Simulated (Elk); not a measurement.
# AlN under changes of volume

One of the cells (10.417 Å³/atom); the others are scaled copies at fixed shape and fractional positions:

```xyz
2
Lattice="0.0000 2.1840 2.1840 2.1840 0.0000 2.1840 2.1840 2.1840 0.0000" Properties=species:S:1:pos:R:3 pbc="T T T"
Al    0.0000    0.0000    0.0000
N     1.0920    1.0920    1.0920
```

Measurements of this composition are mostly on another form, of space group No. 186.

| Quantity | Value |
| --- | --- |
| Program | Elk 11.2.3 (patched build) |
| Functional | LDA |
| Potentials or basis | APW+lo converged |
| rgkmax | 10 |
| k mesh | 10 × 10 × 10 |
| Occupations | fermi-dirac, width 0.05 eV |
| Spin | no spin polarisation |

```tsv
volume (Å³/atom)	energy over the lowest point (meV/atom)	gap on the mesh (eV)
9.792	?	?
10.001	3.77	3.25
10.209	0.00	3.24
10.417	1.89	3.24
10.626	8.89	3.23
10.834	20.53	3.22
11.042	36.36	3.21
```

Question: What does the run at 9.792 Å³/atom give?

Answer: Energy over the lowest point 13.79 meV/atom; gap on the mesh 3.26 eV.

Worked out: A Birch-Murnaghan fit of order 3 (a polynomial in V^(-2/3)) to the other rows has its minimum at 10.24 Å³/atom with B0 = V·E''(V) = 210 GPa and B' = 3.8. It gives 13.80 meV/atom at 9.792 Å³/atom, against the run's 13.79. 

Energies are extrapolated to zero smearing.

Caveats: some core charge leaks from the spheres.

A mesh can miss the band edges.

Cost: 7 timed runs behind this (LDA equation of state; inputs of 2 atoms) needed 3.6 to 4.4 min of wall time each (median 4 min), on 2 threads of Arm Neoverse V1. Launch command: `OMP_NUM_THREADS=2 elk`. The hosts were shared, so the times are rough.
